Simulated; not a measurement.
# WBrF4: a trial structure relaxed, part 3 of 3

Aim: relax a trial structure of WBrF4 and see where it ends.

DFT PBE, scalar-relativistic, plane waves, PAW. Earlier steps stand in the parts before.

**5. A further run, with the input changed**

The input, input.yaml:

```yaml
crystal:
  lattice:
    - [4.6730533941, -5.1955469439, 0.0]
    - [4.6730533941, 5.1955469439, 0.0]
    - [0.0, 0.0, 3.3068853813]
  atoms:
    - { symbol: W, position: [0.0, 0.0, 0.0] }
    - { symbol: Br, position: [0.5, 0.5, 0.5] }
    - { symbol: F, position: [0.128705923, 0.128705923, 0.5] }
    - { symbol: F, position: [0.871294077, 0.871294077, 0.5] }
    - { symbol: F, position: [0.8242300108, 0.1757699892, 0.0] }
    - { symbol: F, position: [0.1757699892, 0.8242300108, 0.0] }
basis:
  ecutwfc: 420
kpoints:
  mp_grid: { grid: [6, 6, 12] }
hamiltonian:
  xc: pbe
  pseudopotentials: { kind: nc }
scf:
  occupations: { method: gaussian, width: 0.1 }
  max_iter: 60
output:
  forces: true
  eigenvalues: true
  stress: true
magnetization:
  spin_polarized: true
  spin_orbit: true
```

Command:

```sh
$ dft run input.yaml --threads 1 --pin off --max-ram 2560MiB --backend cpu --events-out ev --progress --plain --runs-dir out
```

Log:

```text
Error: 2 input errors — fix all and re-run
  1. inconsistent input (magnetization.spin_orbit, magnetization.noncollinear): true requires noncollinear: true — spin–orbit coupling acts on 2-spinor wavefunctions; set both flags
  2. inconsistent input (magnetization.spin_orbit, hamiltonian.pseudopotentials.kind): true requires a fully-relativistic hamiltonian.pseudopotentials.kind (nc_fr or paw_fr), or kind: all_electron without datasets and paw, which then solves Dirac's equation on LAPW. paw_fr resolves this project's PAW files (source: dft) by j as it reads them
```

It took 0.05 s on 1 thread of AMD EPYC (Zen 3), shared host; peak memory 0.037 GiB.

**6. Reading the log**

The program refused the input before any cycle. It says: «2 input errors — fix all and re-run 1. inconsistent input (magnetization.spin_orbit, magnetization.noncollinear): true requires noncollinear: true — spin–orbit coupling acts on 2-spinor wavefunctions; set both flags»

The suspect setting: magnetization.spin_orbit is true. Spin-orbit coupling needs two-component spinors and fully relativistic potentials, and the input doesn't provide both.

The cure: delete magnetization.spin_orbit (the default then holds).

**7. Outcome**

What follows sums up all 3 parts. Changes of volume or cell count from the first structure of part 1.

| quantity | value |
| --- | --- |
| symmetry at the end (tolerance 0.05 Å) | space group Cmmm (No. 65) |
| conventional cell | a = 9.346 Å, b = 10.391 Å, c = 3.307 Å, α = 90.00°, β = 90.00°, γ = 90.00° |
| volume | 26.76 Å³/atom |
| energy over the elements (uncorrected; H, N, O, F and Cl as molecules) | -1.72 eV/atom |
| gap on the mesh | none (metal) |

In words: The space group Cmmm (No. 65) is kept, and the volume per atom grows by 84.3 % from the first guess. It lies below the elements, which doesn't yet make it stable: competing phases were not computed in this session. No finished test with a distortion of lower symmetry is shown, so the end may be a saddle point. The runs treat W without spin-orbit coupling. Spin polarisation is off in the runs that give these values; a magnetic solution could lie lower. Other magnetic orders were not searched.
